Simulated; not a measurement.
# HfTi4Si: what a guessed cell relaxes into, part 3 of 3

Aim: relax a trial structure of HfTi4Si and see where it ends.

DFT PBE, scalar-relativistic, plane waves, PAW. Earlier steps stand in the parts before.

## 4. Spin check on a coarse mesh

input.yaml

```yaml
crystal:
  lattice:
    - [0.0, 3.7439981733, 3.7439981733]
    - [3.7439981733, 0.0, 3.7439981733]
    - [3.7439981733, 3.7439981733, 0.0]
  atoms:
    - { symbol: Hf, position: [0.75, 0.75, 0.75] }
    - { symbol: Ti, position: [0.8663742772, 0.3778752409, 0.3778752409], spin: 1.0 }
    - { symbol: Ti, position: [0.3778752409, 0.3778752409, 0.3778752409], spin: 1.0 }
    - { symbol: Ti, position: [0.3778752409, 0.8663742772, 0.3778752409], spin: 1.0 }
    - { symbol: Ti, position: [0.3778752409, 0.3778752409, 0.8663742772], spin: 1.0 }
    - { symbol: Si, position: [0.0, 0.0, 0.0] }
basis:
  ecutwfc: 420
kpoints:
  mp_grid: { grid: [4, 4, 4] }
hamiltonian:
  xc: pbe
scf:
  occupations: { method: gaussian, width: 0.1 }
  lower_state_search: "off"
output:
  forces: true
  stress: true
  eigenvalues: true
  populations: true
magnetization:
  spin_polarized: true
```

The run is started by

```bash
$ dft run input.yaml --threads 1 --pin off --max-ram 2560MiB --backend cpu --events-out ev --progress --plain --runs-dir out
```

Output, shortened:

```text
[...]
SCF converged after 25 iterations
Magnetization: 0.3335 μB (39.1667 up, 38.8333 down)
Absolute magnetization: 0.3673 μB (∫|ρ↑−ρ↓|, with the PAW one-centre terms)
Spin contamination: 0.0023 ħ² per cell (⟨S²⟩ above its minimum at these occupations)
[...]
        0.000000       0.126658      -0.000000
       -0.000000      -0.000000       0.126658
  P = ⅓ Tr σ = 0.1267 GPa (1.267 kbar)
--- Band table (eV; the first three rows and the last of 16) ---
[...]
--- Löwdin populations: 6 sites ---
  site symbol       q [e]    m [muB]
     0     Hf     25.9714    -0.0171
     1     Ti     11.7621     0.0866
     2     Ti     11.7621     0.0866
     3     Ti     11.7621     0.0866
     4     Ti     11.7621     0.0866
     5     Si      4.5125    -0.0066
  spilling = 0.005999 (of n_electrons = 78.000000)
```

Run time: 39 s. Hardware: 1 thread of AMD EPYC 7R43 (Zen 3), shared host; peak memory 0.45 GiB.

By site:

```csv
atom,moment in the atom's sphere (μB),Löwdin electrons
Hf1,-0.01,25.97
Ti2,0.06,11.76
Ti3,0.06,11.76
Ti4,0.06,11.76
Ti5,0.06,11.76
Si6,0.00,4.51
```

The Löwdin counts miss 0.47 of the 78 electrons, which the atomic orbitals do not span, so they are no charges.

The same cell is solved with trial moments on Ti. The largest site moment that stays is 0.06 μB and the cell's total 0.33 μB. The workflow keeps spin only above 0.25 μB on a site, so the next run goes without spin, although a moment survived, so a magnetic state may lie a little lower.

## 5. Relaxation on the finer mesh

The end of the coarse run is made exact in the group found at a tolerance of 0.06 Å and reduced to its primitive cell.

input.yaml

```yaml
crystal:
  lattice:
    - [0.0, 3.7439981733, 3.7439981733]
    - [3.7439981733, 0.0, 3.7439981733]
    - [3.7439981733, 3.7439981733, 0.0]
  atoms:
    - { symbol: Hf, position: [0.75, 0.75, 0.75] }
    - { symbol: Ti, position: [0.8663742772, 0.3778752409, 0.3778752409] }
    - { symbol: Ti, position: [0.3778752409, 0.3778752409, 0.3778752409] }
    - { symbol: Ti, position: [0.3778752409, 0.8663742772, 0.3778752409] }
    - { symbol: Ti, position: [0.3778752409, 0.3778752409, 0.8663742772] }
    - { symbol: Si, position: [0.0, 0.0, 0.0] }
basis:
  ecutwfc: 420
kpoints:
  mp_grid: { grid: [10, 10, 10] }
hamiltonian:
  xc: pbe
scf:
  occupations: { method: gaussian, width: 0.1 }
output:
  forces: true
  stress: true
  eigenvalues: true
relax:
  adjacent_minimum: "off"
  f_tol: 0.01
  max_steps: 80
  cell: { stress_tol: 0.05 }
```

The run is started by

```bash
$ dft run input.yaml --threads 1 --pin off --max-ram 2560MiB --backend cpu --events-out ev --progress --plain --runs-dir out
```

Output:

```text
Warning: RAYON_NUM_THREADS=1 ignored (pool sized by the plan → 1); use --threads N
[... 10 set-up lines as earlier in the session ...]
Crystal: 6 atoms, lattice volume = 104.963 Å³
Basis set: ecut = 420 eV, 2085 PW (Γ), exchange–correlation on 72×72×72 points (8 copies of the dense FFT grid, shifted against one another)
Bands: 47, of which v1, the nominal top of the filled ones, is band 39 counted from 1 (38 counted from 0)
[... 1 set-up line as earlier in the session ...]
Space group: F-43m (ITA 216), of the structure as read, at distance tolerance 4.7e-5 Å
k-points: 47 of 1000 (time reversal used)
[... 10 set-up lines as earlier in the session ...]
SCF iter   1: F=—  HF=-26354.862072 eV  |F-HF|=—  |Δ(HF+E_count)|=         —  Δρ=6.45e-3  dr2=5.45e-2  ethr=1.77e-3  ⟨swp⟩=6.2  Hψ=7876  notcnv=0
preconditioner: auto → Kerker (q_TF=auto, 2.597 Å⁻¹)  [metal: Δε(μ)=0.008 eV  Ē_g=6.887 eV  σ=0.100 eV  W_gap=0.05  n_scr=26 (ndim 8)  ℏωp=22.3 eV  f_vac=0.000  D(μ)=11.08/eV (n_scr^D=168)]
SCF iter   2: F=—  HF=-26354.859604 eV  |F-HF|=—  |Δ(HF+E_count)|=   2.47e-3  Δρ=3.71e-3  dr2=1.83e-2  ethr=6.99e-5  ⟨swp⟩=1.9  Hψ=2712  notcnv=0
SCF iter   3: F=—  HF=-26354.857113 eV  |F-HF|=—  |Δ(HF+E_count)|=   2.49e-3  Δρ=1.02e-3  dr2=1.20e-3  ethr=2.35e-5  ⟨swp⟩=2.0  Hψ=2629  notcnv=0
SCF iter   4: F=—  HF=-26354.856941 eV  |F-HF|=—  |Δ(HF+E_count)|=   1.72e-4  Δρ=4.83e-4  dr2=2.27e-4  ethr=1.54e-6  ⟨swp⟩=2.0  Hψ=3988  notcnv=0  defer=1
SCF iter   5: F=—  HF=-26354.856808 eV  |F-HF|=—  |Δ(HF+E_count)|=   1.33e-4  Δρ=2.29e-4  dr2=4.75e-5  ethr=2.90e-7  ⟨swp⟩=2.0  Hψ=3902  notcnv=0  defer=1
SCF iter   6: F=—  HF=-26354.856774 eV  |F-HF|=—  |Δ(HF+E_count)|=   3.40e-5  Δρ=3.51e-5  dr2=1.19e-6  ethr=6.09e-8  ⟨swp⟩=2.0  Hψ=3021  notcnv=0  defer=4
SCF iter   7: F=—  HF=-26354.856774 eV  |F-HF|=—  |Δ(HF+E_count)|=   9.21e-9  Δρ=1.09e-5  dr2=9.94e-8  ethr=1.28e-10  ⟨swp⟩=8.5  Hψ=9692  notcnv=0
SCF iter   8: F=-26354.856774 eV  HF=-26354.856774 eV  |F-HF|=1.27e-9  |Δ(HF+E_count)|=   3.17e-8  Δρ=1.74e-6  dr2=3.73e-9  ethr=1.27e-10  ⟨swp⟩=4.0  Hψ=6963  notcnv=0
SCF 1 converged in 8 iterations: F = -26354.856774 eV  dr2 = 3.73e-9
relax step   1: F+E_penalty+E_count = -26354.85677444 eV  Δ(F+E_penalty+E_count) = +0.000e0 eV  max|allowed force component| = 4.913e-3 eV/Å  Δτ_max = 0.0000 Å  P = +0.491 GPa  Ω = 104.963 Å³  (8 SCF iters, dr2 threshold 1.00e-7 eV, accepted)
Crystal: 6 atoms, lattice volume = 105.661 Å³
[... 2 set-up lines as earlier in the session ...]
iter 1 solved again at ethr=1.32e-6 eV; its pass at ethr=3.10e-3 eV (dr2=1.03e-3 eV) is discarded
SCF iter   1: F=—  HF=-26354.857565 eV  |F-HF|=—  |Δ(HF+E_count)|=         —  Δρ=5.46e-4  dr2=9.18e-4  ethr=1.32e-6  ⟨swp⟩=2.4  Hψ=10480  notcnv=0
preconditioner: auto → Kerker (q_TF=auto, 2.594 Å⁻¹)  [metal: Δε(μ)=0.006 eV  Ē_g=6.860 eV  σ=0.100 eV  W_gap=0.03  n_scr=26 (ndim 8)  ℏωp=22.3 eV  f_vac=0.000  D(μ)=11.41/eV (n_scr^D=168)]
SCF iter   2: F=—  HF=-26354.857470 eV  |F-HF|=—  |Δ(HF+E_count)|=   9.45e-5  Δρ=2.79e-4  dr2=2.75e-4  ethr=1.18e-6  ⟨swp⟩=1.0  Hψ=2212  notcnv=0
SCF iter   3: F=—  HF=-26354.857423 eV  |F-HF|=—  |Δ(HF+E_count)|=   4.69e-5  Δρ=5.74e-5  dr2=8.94e-6  ethr=3.52e-7  ⟨swp⟩=2.0  Hψ=2667  notcnv=0
SCF iter   4: F=—  HF=-26354.857419 eV  |F-HF|=—  |Δ(HF+E_count)|=   4.09e-6  Δρ=3.90e-5  dr2=2.32e-6  ethr=1.15e-8  ⟨swp⟩=2.0  Hψ=4047  notcnv=0
iter 5 did not close the SCF: its close was put off for the readings that it lacked (scf_convergence_deferred on its scf_iter line)
SCF iter   5: F=-26354.857418 eV  HF=-26354.857418 eV  |F-HF|=2.51e-7  |Δ(HF+E_count)|=   1.31e-6  Δρ=1.44e-5  dr2=2.46e-7  ethr=2.97e-9  ⟨swp⟩=2.0  Hψ=4006  notcnv=0
SCF iter   6: F=-26354.857418 eV  HF=-26354.857418 eV  |F-HF|=9.70e-9  |Δ(HF+E_count)|=   5.86e-8  Δρ=3.45e-6  dr2=1.49e-8  ethr=3.15e-10  ⟨swp⟩=2.3  Hψ=8429  notcnv=0
SCF 2 converged in 6 iterations: F = -26354.857418 eV  dr2 = 1.49e-8
relax step   2: F+E_penalty+E_count = -26354.85741788 eV  Δ(F+E_penalty+E_count) = -6.434e-4 eV  max|allowed force component| = 6.717e-3 eV/Å  Δτ_max = 0.0006 Å  P = -0.129 GPa  Ω = 105.661 Å³  energy of the carried Pulay correction = -1.112e-4 eV  (6 SCF iters, dr2 threshold 6.00e-7 eV, accepted)
Crystal: 6 atoms, lattice volume = 105.509 Å³
iter 1 solved again at ethr=6.45e-8 eV; its pass at ethr=3.10e-3 eV (dr2=5.03e-5 eV) is discarded
SCF iter   1: F=—  HF=-26354.857538 eV  |F-HF|=—  |Δ(HF+E_count)|=         —  Δρ=1.28e-4  dr2=4.58e-5  ethr=6.45e-8  ⟨swp⟩=2.2  Hψ=10399  notcnv=0
preconditioner: auto → Kerker (q_TF=auto, 2.594 Å⁻¹)  [metal: Δε(μ)=0.007 eV  Ē_g=6.856 eV  σ=0.100 eV  W_gap=0.04  n_scr=26 (ndim 8)  ℏωp=22.3 eV  f_vac=0.000  D(μ)=11.33/eV (n_scr^D=168)]
SCF iter   2: F=—  HF=-26354.857530 eV  |F-HF|=—  |Δ(HF+E_count)|=   8.29e-6  Δρ=6.74e-5  dr2=1.39e-5  ethr=5.88e-8  ⟨swp⟩=1.0  Hψ=2209  notcnv=0
SCF iter   3: F=—  HF=-26354.857518 eV  |F-HF|=—  |Δ(HF+E_count)|=   1.21e-5  Δρ=1.28e-5  dr2=3.65e-7  ethr=1.79e-8  ⟨swp⟩=2.0  Hψ=2918  notcnv=0
SCF iter   4: F=—  HF=-26354.857517 eV  |F-HF|=—  |Δ(HF+E_count)|=   2.63e-7  Δρ=7.50e-6  dr2=9.12e-8  ethr=4.68e-10  ⟨swp⟩=2.0  Hψ=4052  notcnv=0
iter 5 did not close the SCF: its close was put off for the readings that it lacked (scf_convergence_deferred on its scf_iter line)
SCF iter   5: F=-26354.857517 eV  HF=-26354.857517 eV  |F-HF|=7.09e-9  |Δ(HF+E_count)|=   3.50e-8  Δρ=2.71e-6  dr2=1.01e-8  ethr=1.17e-10  ⟨swp⟩=2.0  Hψ=4000  notcnv=0
SCF iter   6: F=-26354.857517 eV  HF=-26354.857517 eV  |F-HF|=3.35e-10  |Δ(HF+E_count)|=   1.58e-9  Δρ=6.27e-7  dr2=5.46e-10  ethr=1.30e-11  ⟨swp⟩=2.0  Hψ=6804  notcnv=0
SCF 3 converged in 6 iterations: F = -26354.857517 eV  dr2 = 5.46e-10
relax step   3: F+E_penalty+E_count = -26354.85751723 eV  Δ(F+E_penalty+E_count) = -9.935e-5 eV  max|allowed force component| = 2.292e-3 eV/Å  Δτ_max = 0.0005 Å  P = +0.001 GPa  Ω = 105.509 Å³  energy of the carried Pulay correction = -8.703e-5 eV  (6 SCF iters, dr2 threshold 4.17e-8 eV, accepted)
[... 1 set-up line as earlier in the session ...]
iter 1 solved again at ethr=1.32e-6 eV; its pass at ethr=3.10e-3 eV (dr2=1.03e-3 eV) is discarded
SCF iter   1: F=—  HF=-26354.857594 eV  |F-HF|=—  |Δ(HF+E_count)|=         —  Δρ=9.54e-5  dr2=2.03e-7  ethr=1.32e-6  ⟨swp⟩=2.9  Hψ=12573  notcnv=0
eigensolver tolerance schedule: the retry pair's looser diagonalisation over-reported the residual by 5072.43 of it (diagonalisation noise at an unbounded share of the residual, at the tolerance the schedule requests for it); recorded, not acted on — ethr = c·dr2/N_el stays at c = 1.0e-1
preconditioner: auto → Kerker (q_TF=auto, 2.594 Å⁻¹)  [metal: Δε(μ)=0.007 eV  Ē_g=6.857 eV  σ=0.100 eV  W_gap=0.04  n_scr=26 (ndim 8)  ℏωp=22.3 eV  f_vac=0.000  D(μ)=11.33/eV (n_scr^D=168)]
SCF iter   2: F=—  HF=-26354.857600 eV  |F-HF|=—  |Δ(HF+E_count)|=   6.33e-6  Δρ=4.85e-5  dr2=5.43e-8  ethr=2.60e-10  ⟨swp⟩=2.8  Hψ=4310  notcnv=0
SCF iter   3: F=—  HF=-26354.857607 eV  |F-HF|=—  |Δ(HF+E_count)|=   6.64e-6  Δρ=6.40e-6  dr2=2.73e-9  ethr=6.96e-11  ⟨swp⟩=2.1  Hψ=3048  notcnv=0
iter 4 did not close the SCF: its close was put off for the readings that it lacked (scf_convergence_deferred on its scf_iter line)
SCF iter   4: F=-26354.857607 eV  HF=-26354.857607 eV  |F-HF|=1.46e-11  |Δ(HF+E_count)|=   1.09e-7  Δρ=2.52e-7  dr2=4.35e-11  ethr=3.51e-12  ⟨swp⟩=2.1  Hψ=4039  notcnv=0
iter 5 did not close the SCF: its close was put off for the readings that it lacked (scf_convergence_deferred on its scf_iter line)
SCF iter   5: F=-26354.857607 eV  HF=-26354.857607 eV  |F-HF|=7.28e-12  |Δ(HF+E_count)|=  7.28e-12  Δρ=1.22e-7  dr2=1.20e-11  ethr=1.00e-12  ⟨swp⟩=1.0  Hψ=2209  notcnv=0
iter 6 did not close the SCF: its close was put off for the readings that it lacked (scf_convergence_deferred on its scf_iter line)
SCF iter   6: F=-26354.857607 eV  HF=-26354.857607 eV  |F-HF|=0.00e0  |Δ(HF+E_count)|=    0.00e0  Δρ=2.52e-8  dr2=6.83e-13  ethr=1.00e-12  ⟨swp⟩=1.0  Hψ=2209  notcnv=0
iter 7 did not close the SCF: its close was put off for the readings that it lacked (scf_convergence_deferred on its scf_iter line)
SCF iter   7: F=-26354.857607 eV  HF=-26354.857607 eV  |F-HF|=1.09e-11  |Δ(HF+E_count)|=    0.00e0  Δρ=7.07e-9  dr2=4.06e-14  ethr=1.00e-12  ⟨swp⟩=1.0  Hψ=2209  notcnv=0
SCF iter   8: F=-26354.857607 eV  HF=-26354.857607 eV  |F-HF|=0.00e0  |Δ(HF+E_count)|=  7.28e-12  Δρ=2.51e-9  dr2=6.77e-15  ethr=1.00e-12  ⟨swp⟩=2.2  Hψ=5054  notcnv=0
SCF 4 converged in 8 iterations: F = -26354.857607 eV  dr2 = 6.77e-15
relax step   4: F+E_penalty+E_count = -26354.85760663 eV  Δ(F+E_penalty+E_count) = -8.940e-5 eV  max|allowed force component| = 2.292e-3 eV/Å  Δτ_max = 0.0000 Å  P = +0.000 GPa  Ω = 105.509 Å³  stress off target by 1.49e-4 GPa  SCF on the basis re-selected at this cell (its energy is not comparable with the rows above)  (8 SCF iters)
basis re-selected at this cell: Δ(F+E_penalty+E_count) = -8.940e-5 eV, ΔP = -0.001 GPa vs the last step (what re-selecting the basis moved, of the pressure what is left beyond the Pulay correction that the steps carried, after the strain that the cell walked since its last selection, with what the two solves' SCF thresholds leave and, on support functions, any second-order correction that the steps lacked; it is no measure of the basis error at this ecutwfc). This SCF's stress stands 1.49e-4 GPa from its target on what of the cell is left free (relax.cell.stress_tol is 5.00e-2 GPa) and its largest allowed force component is 2.29e-3 eV/Å (relax.f_tol is 1.00e-2 eV/Å): within both
SCF converged after 8 iterations
Free energy (F): -26354.857607 eV
Harris-Foulkes:  -26354.857607 eV  (|F-HF|=0.00e0)
Internal energy: -26354.800932 eV  (E = F + TS)
E sigma→0 (E₀):  -26354.829269 eV
Entropy (-TS):   -0.056675 eV (-9.446 meV/atom)
Fermi energy:    14.354324 eV
--- Per-component energies (eV) ---
  E_band       = -629.914423
  E_kinetic    = 1564.167716
  E_local      = -9784.318717  (includes V_loc(G=0)·N_el)
  E_nonlocal   = -1182.664828
  E_hartree    = 4422.502919
  E_xc         = -746.249219
  E_vxc        = -802.457478  (∫ρ·V_xc dr)
  E_paw        = -11634.421816  (= ΣΔE_a)
  E_vpaw       = 730.352584  (= ΣTr[D̂ρ^β])
  E_aug_tail   = 0.000466  (compensation charges beyond the density's cutoff)
  E_ewald      = -8993.817451
  E_smearing   = -0.056675  (= −TS)
  E_closure    = -0.000000  (closes the sum)
  Σ components = -26354.857607   (vs F -26354.857607, Δ=0.00e0)
--- Forces (eV/Å), atoms counted from 1 ---
  atom   1  Hf     0.00000000    -0.00000000    -0.00000000
  atom   2  Ti    -0.00229249     0.00229249     0.00229249
  atom   3  Ti    -0.00229249    -0.00229249    -0.00229249
  atom   4  Ti     0.00229249    -0.00229249     0.00229249
  atom   5  Ti     0.00229249     0.00229249    -0.00229249
  atom   6  Si     0.00000000    -0.00000000    -0.00000000
  max |Σ_I F_I| component: 2.07e-17 eV/Å
--- Stress (GPa, compression-positive) ---
        0.000149       0.000000       0.000000
        0.000000       0.000149      -0.000000
        0.000000      -0.000000       0.000149
  P = ⅓ Tr σ = 0.0001 GPa (0.001 kbar)
--- Band table (eV; the first three rows and the last of 47) ---
  k-point 0: bands = ["-47.2142", "-41.9995", "-41.7582", "-41.7582", "-41.7582", "-19.0138", "-18.5022", "-18.5022", "-18.5022", "-18.3323", "-18.3323", "-17.8777", "-17.8777", "-17.8777", "-17.6709", "-17.6709", "-17.6709", "-15.8707", "-15.8707", "-15.8707", "2.7921", "2.8033", "2.8033", "2.8033", "2.8085", "2.8085", "2.8085", "5.6333", "10.8334", "11.3853", "11.3853", "11.3853", "12.5023", "12.5023", "12.5023", "13.4430", "13.8802", "13.8802", "14.5300", "14.5300", "14.5300", "15.0438", "15.0438", "16.9570", "16.9570", "16.9570", "17.1436"]
  k-point 1: bands = ["-47.2142", "-41.9955", "-41.7625", "-41.7582", "-41.7582", "-18.9946", "-18.4963", "-18.4933", "-18.4933", "-18.3285", "-18.3285", "-17.8881", "-17.8881", "-17.8777", "-17.6984", "-17.6746", "-17.6746", "-15.8718", "-15.8704", "-15.8704", "2.7922", "2.8032", "2.8032", "2.8033", "2.8085", "2.8085", "2.8085", "5.7007", "10.6969", "11.3089", "11.4146", "11.4146", "12.5408", "12.5423", "12.5423", "13.7795", "13.9075", "13.9075", "14.3922", "14.3922", "14.4304", "15.1102", "15.1102", "16.8789", "16.9391", "16.9391", "17.1255"]
  k-point 2: bands = ["-47.2142", "-41.9841", "-41.7744", "-41.7583", "-41.7583", "-18.9427", "-18.4764", "-18.4709", "-18.4709", "-18.3140", "-18.3140", "-17.9198", "-17.9198", "-17.8777", "-17.7770", "-17.6831", "-17.6831", "-15.8747", "-15.8695", "-15.8695", "2.7924", "2.8030", "2.8030", "2.8032", "2.8086", "2.8087", "2.8087", "5.8882", "10.2746", "11.4047", "11.4881", "11.4881", "12.5284", "12.6597", "12.6597", "13.9420", "13.9420", "14.2089", "14.2089", "14.2157", "14.4977", "15.1578", "15.1578", "16.5786", "16.8880", "16.8880", "17.0958"]
  k-point 46: bands = ["-47.2141", "-41.9094", "-41.8512", "-41.7585", "-41.7585", "-18.5996", "-18.4919", "-18.3531", "-18.3337", "-18.2293", "-18.1953", "-18.1126", "-18.1008", "-17.9800", "-17.9727", "-17.7679", "-17.7657", "-15.8780", "-15.8699", "-15.8687", "2.7935", "2.8021", "2.8022", "2.8026", "2.8085", "2.8093", "2.8094", "6.7099", "10.1078", "10.6376", "11.1092", "12.7005", "12.7083", "13.0984", "13.2543", "13.6918", "13.7595", "13.8927", "14.0999", "14.1328", "14.7835", "14.9278", "15.1512", "15.4321", "15.5974", "16.2059", "16.2899"]
--- Relaxed structure (3 steps of the walk, 3 accepted, 1 SCFs on fresh bases) ---
  F+E_penalty+E_count = -26354.85760663 eV   max|allowed force component| = 2.292e-3 eV/Å   (the final SCF, on the basis selected at the relaxed cell)
  cell:  # Å, volume = 105.5090 Å³
    - [4.45845052878364e-34, 3.750477255694361, 3.750477255694361]
    - [3.750477255694361, -8.152595252632943e-34, 3.750477255694361]
    - [3.750477255694361, 3.750477255694361, -1.5923037602798717e-33]
  atoms:
    - { symbol: Hf, position: [0.75, 0.75, 0.75] }
    - { symbol: Ti, position: [0.8663346496496016, 0.37788845011679945, 0.3778884501167995] }
    - { symbol: Ti, position: [0.37788845011679945, 0.37788845011679945, 0.37788845011679945] }
    - { symbol: Ti, position: [0.37788845011679945, 0.8663346496496016, 0.3778884501167995] }
    - { symbol: Ti, position: [0.37788845011679945, 0.37788845011679945, 0.8663346496496016] }
    - { symbol: Si, position: [2.775678221585758e-17, 2.7761608616772234e-17, 2.775195581494292e-17] }
```

Run time: 2 min. Hardware: 1 thread of AMD EPYC 7R43 (Zen 3), shared host; peak memory 0.54 GiB.

Step by step:

```csv
step,energy from step 1 (eV/cell),largest force component (eV/Å),pressure (GPa),volume (Å³)
1,0.0000,0.0049,0.49,104.96
2,-0.0006,0.0067,-0.13,105.66
3,-0.0007,0.0023,0.00,105.51
4,-0.0008,0.0023,0.00,105.51
```

Step 1 is the start. Step 4 repeats the geometry before it on a plane-wave basis chosen anew for that cell, so its energy need not be comparable with the rows above.

Lengths and angles in the start's conventional setting:

|  | before | after | change |
| --- | --- | --- | --- |
| a (Å) | 7.488 | 7.501 | +0.2 % |
| b (Å) | 7.488 | 7.501 | +0.2 % |
| c (Å) | 7.488 | 7.501 | +0.2 % |
| volume (Å³/atom) | 17.49 | 17.58 | +0.5 % |
| shortest distance (Å) | 2.587 | 2.591 | +0.2 % |
| space group (0.01 Å) | F-43m | F-43m | same |

Forces and stress were held to the start's 24 operations: a distortion of lower symmetry was not tested.

## 6. What came out

The summary covers parts 1 to 3. Changes of volume or cell count from the first structure of part 1.

| quantity | value |
| --- | --- |
| symmetry at the end (tolerance 0.05 Å) | space group F-43m (No. 216) |
| conventional cell | a = 7.501 Å, b = 7.501 Å, c = 7.501 Å, α = 90.00°, β = 90.00°, γ = 90.00° |
| volume | 17.58 Å³/atom |
| energy over the elements | +0.17 eV/atom |
| gap on the mesh | none (metal) |

The space group F-43m (No. 216) is kept, and the volume per atom grows by 14.8 % from the first guess. The formation energy is positive, so the separate elements lie lower. No finished test with a distortion of lower symmetry is shown, so the end may be a saddle point. The runs treat Hf without spin-orbit coupling. Other magnetic orders were not searched.
